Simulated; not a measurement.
**ScHg: stress in a strained cell**

Aim: deform ScHg (equal xy, yz and zx engineering shear strains of +2 %) and compute stress, forces and field gradients with LAPW, PAW and all-electron datasets made for the crystal.

Computed with an electronic-structure code (DFT PBEsol, scalar-relativistic, unless a step's input says otherwise).

## (1) The structure to begin with

Symmetry: Pm-3m, No. 221, cubic system. The conventional cell has a = 3.480 Å, b = 3.480 Å, c = 3.480 Å, α = 90.00°, β = 90.00°, γ = 90.00°. Sc (site symmetry m-3m) is surrounded by 8 Hg at 3.01 Å. Around Hg (site symmetry m-3m) lie 8 Sc at 3.01 Å.

Structure file:

```
CELL_PARAMETERS angstrom
3.48000 0.00000 0.00000
0.00000 3.48000 0.00000
0.00000 0.00000 3.48000
ATOMIC_POSITIONS crystal
Sc 0.50000 0.50000 0.50000
Hg 0.00000 0.00000 0.00000
```

Atoms are numbered in the order of the input: Sc1, Hg2.

## (2) The deformed structure

Space group Pm-3m before, R-3m after.

## (3) All-electron LAPW

File input.yaml:

```yaml
crystal:
  lattice:
    - [3.48, 0.0348, 0.0348]
    - [0.0348, 3.48, 0.0348]
    - [0.0348, 0.0348, 3.48]
  atoms:
    - { symbol: Sc, position: [0.5, 0.5, 0.5] }
    - { symbol: Hg, position: [0.0, 0.0, 0.0] }
kpoints:
  mp_grid: { grid: [12, 12, 12] }
  band_path:
    path:
      - [0.0, 0.0, 0.0]
      - [0.5, 0.5, 0.5]
      - [0.5193194925, 0.4806805075, 0.5]
      - [0.5, -0.4806805075, 0.4806805075]
      - [0.5, 0.0, 0.0]
      - [0.0, 0.0, 0.0]
      - [0.4903402537, -0.4903402537, 0.0]
      - [0.5096597463, 0.0, 0.4903402537]
      - [0.5, 0.0, 0.5]
    npoints: 5
scf:
  occupations: { method: fermi_dirac, width: 0.08 }
hamiltonian:
  xc: pbesol
  pseudopotentials: { kind: all_electron, lapw: { basis_error: 0.0005 } }
output:
  forces: true
  stress: true
  eigenvalues: true
```

Launch:

```
$ dft run input.yaml --threads 1 --pin off --max-ram 3072MiB --backend cpu --events-out ev --progress --plain --runs-dir out
```

Output, cut to the lines that bear on the results:

```text
LAPW: plane waves up to 7.725 Å⁻¹, error target 5.0e-4 eV per atom; small_component_spin mean_spin; Sc in spheres of 1.448 Å, 11 of its electrons in bands, Dirac shells []; Hg in spheres of 1.546 Å, 34 of its electrons in bands, Dirac shells []
[...]
Pseudopotentials: kind: all_electron
Pseudopotential: Sc, LAPW, valence charge 11, Koelling and Harmon's equation, gaussian nucleus
Pseudopotential: Hg, LAPW, valence charge 34, Koelling and Harmon's equation, gaussian nucleus
Functional definition: PBEsol
[...]
Crystal: 2 atoms, lattice volume = 42.132 Å³
Basis set: ecut = 227.3540642402672 eV, 335 PW (Γ), exchange–correlation at level 2
Bands: 27, of which v1, the nominal top of the filled ones, is band 23 counted from 1 (22 counted from 0)
Symmetry: 12 space group operations
Space group: R-3m (ITA 166), of the structure as read, at distance tolerance 3.5e-5 Å
k-points: 189 of 1728
[...]
SCF iter   1: F=—  HF=-554457.142005 eV  |F-HF|=—  |Δ(HF+E_count)|=         —  Δρ=1.95e-2  dr2=1.88e-1  ethr=4.17e-4  ⟨swp⟩=2.6  Hψ=32763  notcnv=0
[...]
the basis was enlarged: its passes take 260.5 KiB over the memory plan, 1 of 1 planned eigensolver slots
[...]
SCF iter   9: F=-554456.655085 eV  HF=-554456.655085 eV  |F-HF|=4.69e-8  |Δ(HF+E_count)|=   2.60e-8  Δρ=9.71e-6  dr2=8.45e-8  ethr=2.66e-9  ⟨swp⟩=2.0  Hψ=15555  notcnv=0
[...]
NSCF: frozen V_eff on 41 k-points
SCF converged after 9 iterations
Free energy (F): -554456.655085 eV
[...]
E sigma→0 (E₀):  -554456.632221 eV
Entropy (-TS):   -0.045728 eV (-22.864 meV/atom)
Fermi energy:    16.398327 eV
[...]
--- Forces (eV/Å), atoms counted from 1 ---
  atom   1  Sc    -0.00000000     0.00000000    -0.00000000
  atom   2  Hg    -0.00000000    -0.00000000    -0.00000000
[...]
--- Stress (GPa, compression-positive) ---
       -0.824494      -0.955127      -0.955127
       -0.955127      -0.824494      -0.955127
       -0.955127      -0.955127      -0.824494
  P = ⅓ Tr σ = -0.8245 GPa (-8.245 kbar)
--- Band table (eV; the first three rows and the last of 189) ---
  k-point 0: bands = ["-99.1503", "-77.1749", "-77.1641", "-77.1597", "-77.1597", "-77.1504", "-77.1501", "-77.1501", "-47.5090", "-47.5090", "-47.4931", "-33.4574", "-12.1175", "-12.1175", "-12.1109", "7.7814", "8.3992", "8.3992", "9.2212", "9.2212", "9.2972", "16.7418", "16.7418", [...]
[...]
```

It took 57 s on 1 thread of Arm Neoverse V2, shared host; peak memory 0.69 GiB.

This run gives: pressure -0.82 GPa; no gap.

## (4) Frozen-core PAW

File input.yaml:

```yaml
crystal:
  lattice:
    - [3.48, 0.0348, 0.0348]
    - [0.0348, 3.48, 0.0348]
    - [0.0348, 0.0348, 3.48]
  atoms:
    - { symbol: Sc, position: [0.5, 0.5, 0.5] }
    - { symbol: Hg, position: [0.0, 0.0, 0.0] }
kpoints:
  mp_grid: { grid: [12, 12, 12] }
scf:
  occupations: { method: fermi_dirac, width: 0.08 }
hamiltonian:
  xc: pbesol
  pseudopotentials: { kind: paw }
output:
  forces: true
  stress: true
  eigenvalues: true
  efg: { contact_densities: true }
```

Launch:

```
$ dft run input.yaml --threads 1 --pin off --max-ram 3072MiB --backend cpu --events-out ev --progress --plain --runs-dir out
```

Output, cut to the lines that bear on the results:

```text
Hg: output.efg is read without spin–orbit coupling, which moves field gradients at and beside such atoms by some per cent and up to a factor of two; PAW files take it under magnetization.noncollinear and magnetization.spin_orbit
[...]
Pseudopotentials: kind: paw
Pseudopotential: Sc, paw, valence charge 11, recommended cutoff 420 eV (normal)
Pseudopotential: Hg, paw, valence charge 20, recommended cutoff 420 eV (normal)
[... 1 set-up line as earlier in the session ...]
[...]
Crystal: 2 atoms, lattice volume = 42.132 Å³
Basis set: ecut = 420 eV, 817 PW (Γ), exchange–correlation on 48×48×48 points (8 copies of the dense FFT grid, shifted against one another)
Bands: 20, of which v1, the nominal top of the filled ones, is band 16 counted from 1 (15 counted from 0)
[... 2 set-up lines as earlier in the session ...]
k-points: 189 of 1728
[...]
  atom   2  Hg    -0.00000000     0.00000000    -0.00000000
[...]
--- Stress (GPa, compression-positive) ---
       -0.832928      -0.955159      -0.955159
       -0.955159      -0.832928      -0.955159
       -0.955159      -0.955159      -0.832928
  P = ⅓ Tr σ = -0.8329 GPa (-8.329 kbar)
--- PAW observables at the nuclei: V_zz in 10²¹ V/m², potentials from the cell's mean, atoms counted from 1 ---
  atom   1  Sc V_zz =    +0.412155   η = 0.0000   by run symmetry: allowed
            electrostatic potential = -2374.364920 V   contact ρ = 48427.185779 e/Å³
  atom   2  Hg V_zz =    +0.576288   η = 0.0000   by run symmetry: allowed
            electrostatic potential = -16793.634455 V   contact ρ = 14111834.539427 e/Å³
--- Band table (eV; the first three rows and the last of 189) ---
  k-point 0: bands = ["-101.0932", "-49.4490", "-49.4490", "-49.4316", "-35.3912", "-14.0532", "-14.0532", "-14.0466", "5.8453", "6.4638", "6.4638", "7.2847", "7.2847", "7.3614", "14.8065", "14.8065", "16.9350", "16.9731", "16.9731", "19.3620"]
[...]
```

Run time: 8.2 s. Hardware: 1 thread of Arm Neoverse V2, shared host; peak memory 0.46 GiB.

In short: pressure -0.83 GPa; no gap; Vzz Sc1 0.41 (η = 0.00), Hg2 0.58 (η = 0.00) (10²¹ V/m²).

## (5) All-electron PAW on datasets made for the crystal

Edit input.yaml of step 4 so:

```diff
@@ -14,3 +14,3 @@
   xc: pbesol
-  pseudopotentials: { kind: paw }
+  pseudopotentials: { kind: all_electron, datasets: crystal }
 output:
```

Launch:

```
$ dft run input.yaml --threads 1 --pin off --max-ram 3072MiB --backend cpu --events-out ev --progress --plain --runs-dir out
```

Output, cut to the lines that bear on the results:

```text
[...]
band count auto-derived: 21 (N_el = 31.0; filled up to band 16; 20 by the electrons, moments and atoms)
Hg: output.efg is read without spin–orbit coupling, which moves field gradients at and beside such atoms by some per cent and up to a factor of two; PAW files take it under magnetization.noncollinear and magnetization.spin_orbit
[...]
[... 1 set-up line as earlier in the session ...]
Pseudopotential: Sc, paw, valence charge 11, recommended cutoff 260 eV (normal), Koelling and Harmon's equation, gaussian nucleus
Pseudopotential: Hg, paw, valence charge 20, recommended cutoff 260 eV (normal), Koelling and Harmon's equation, gaussian nucleus
[... 1 set-up line as earlier in the session ...]
[...]
Crystal: 2 atoms, lattice volume = 42.132 Å³
Basis set: ecut = 260 eV, 413 PW (Γ), exchange–correlation on 40×40×40 points (8 copies of the dense FFT grid, shifted against one another)
[...]
  atom   1  Sc     0.00000000    -0.00000000    -0.00000000
  atom   2  Hg    -0.00000000    -0.00000000     0.00000000
[...]
--- Stress (GPa, compression-positive) ---
       -0.822966      -0.955385      -0.955385
       -0.955385      -0.822966      -0.955385
       -0.955385      -0.955385      -0.822966
  P = ⅓ Tr σ = -0.8230 GPa (-8.230 kbar)
--- PAW observables at the nuclei: V_zz in 10²¹ V/m², potentials from the cell's mean, atoms counted from 1 ---
  atom   1  Sc V_zz =    +0.437788   η = 0.0000   by run symmetry: allowed
            electrostatic potential = -2372.958708 V   contact ρ = 48472.548391 e/Å³
  atom   2  Hg V_zz =    +0.566763   η = 0.0000   by run symmetry: allowed
            electrostatic potential = -16790.575055 V   contact ρ = 14102860.496353 e/Å³
--- Band table (eV; the first three rows and the last of 189) ---
  k-point 0: bands = ["-99.1500", "-47.5087", "-47.5087", "-47.4929", "-33.4570", "-12.1171", "-12.1171", "-12.1105", "7.7813", "8.3992", "8.3992", "9.2215", "9.2215", "9.2974", "16.7420", "16.7420", "18.8701", "18.9082", "18.9082"]
[...]
```

It took 25 s on 1 thread of Arm Neoverse V2, shared host; peak memory 0.69 GiB.

In short: pressure -0.82 GPa; no gap; Vzz Sc1 0.44 (η = 0.00), Hg2 0.57 (η = 0.00) (10²¹ V/m²).

## (6) Stress and forces compared

Stress (GPa, compression positive):

```
          method     xx     yy     zz     yz     xz     xy
            LAPW  -0.82  -0.82  -0.82  -0.96  -0.96  -0.96
             PAW  -0.83  -0.83  -0.83  -0.96  -0.96  -0.96
crystal datasets  -0.82  -0.82  -0.82  -0.96  -0.96  -0.96
```

| method | pressure (GPa) | Vzz Sc1 (10²¹ V/m²) | Vzz Hg2 (10²¹ V/m²) | SCF cycles, all passes |
| --- | --- | --- | --- | --- |
| LAPW | -0.82 | – | – | 9 |
| PAW | -0.83 | 0.41 | 0.58 | 6 |
| crystal datasets | -0.82 | 0.44 | 0.57 | 9 |

## (7) What came out

| quantity | value |
| --- | --- |
| pressure | LAPW -0.82, PAW -0.83, crystal datasets -0.82 GPa |
| largest shear or deviatoric stress (LAPW) | 0.96 GPa |

In words: The largest part of the stress beyond the pressure is 0.96 GPa in size; the atoms are carried along and not relaxed. No run of the undeformed cell stands beside it, so the pressure holds what the given cell had before the change. PAW: stress within 0.01 GPa of LAPW. Crystal datasets: stress within 0.01 GPa of LAPW. Spin-orbit coupling is left out, though the cell holds Hg; in elements this heavy it can shift bands and gaps by tenths of an eV.
